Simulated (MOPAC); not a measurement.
**PM6 run of CSeO (carbonyl selenide)**

Wanted: a structure relaxation of CSeO (carbonyl selenide). 

The results are computed with MOPAC 23.2.5.

7 further runs of the same task are left out: 7 set aside as unsound or not needed.

### Step 1. Starting point

CSeO: 3 atoms, total charge 0, spin state singlet. As SMILES, `O=C=[Se]`. All atoms were displaced at random from a relaxed shape. The run starts from this shape.

Bond lengths: O1–C2 1.168 Å, C2–Se3 1.665 Å. Angles: O1–C2–Se3 179.0°.

### Step 2. A geometry optimisation at PM6

Input file mol.mop:

```
PM6 PRECISE GRADIENTS GNORM=0.01 DISP CYCLES=300 THREADS=1 AUX(PRECISION=6)
COSe charge 0

O -0.808730 1 0.995519 1 -0.349700 1
C -0.104705 1 0.117524 1 -0.037587 1
Se 0.912442 1 -1.132370 1 0.382269 1
```

On the command line:

```sh
$ mopac mol.mop
```

**Question.** What will come out? Wanted: total energy at the end; dipole moment; HOMO energy; LUMO energy; HOMO–LUMO gap; heat of formation.

**Answer.** As computed:

At PM6:

| quantity | value |
| --- | --- |
| total energy at the end | -20.39966 Eh |
| dipole moment | 0.41 D |
| HOMO energy | -9.60 eV |
| LUMO energy | -0.69 eV |
| HOMO–LUMO gap | 8.91 eV |
| heat of formation | -26.6 kcal/mol |

At the final geometry: Bond lengths: O1–C2 1.157 Å, C2–Se3 1.699 Å. Angles: O1–C2–Se3 180.0°. The optimisation took 7 steps and changed the energy by -0.024 eV. Experiment gives 0.75 D for the dipole moment (NIST CCCBDB), so the computed value is 0.34 D (45 %) too low.

**Sources of the measured values.**

From NIST CCCBDB, for the gas: dipole moment 0.75 D.

Time and hardware: the MOPAC run behind this (3 atoms in its input) took 0.04 s of wall time on one thread of Arm Neoverse N1. The host was shared with other jobs.
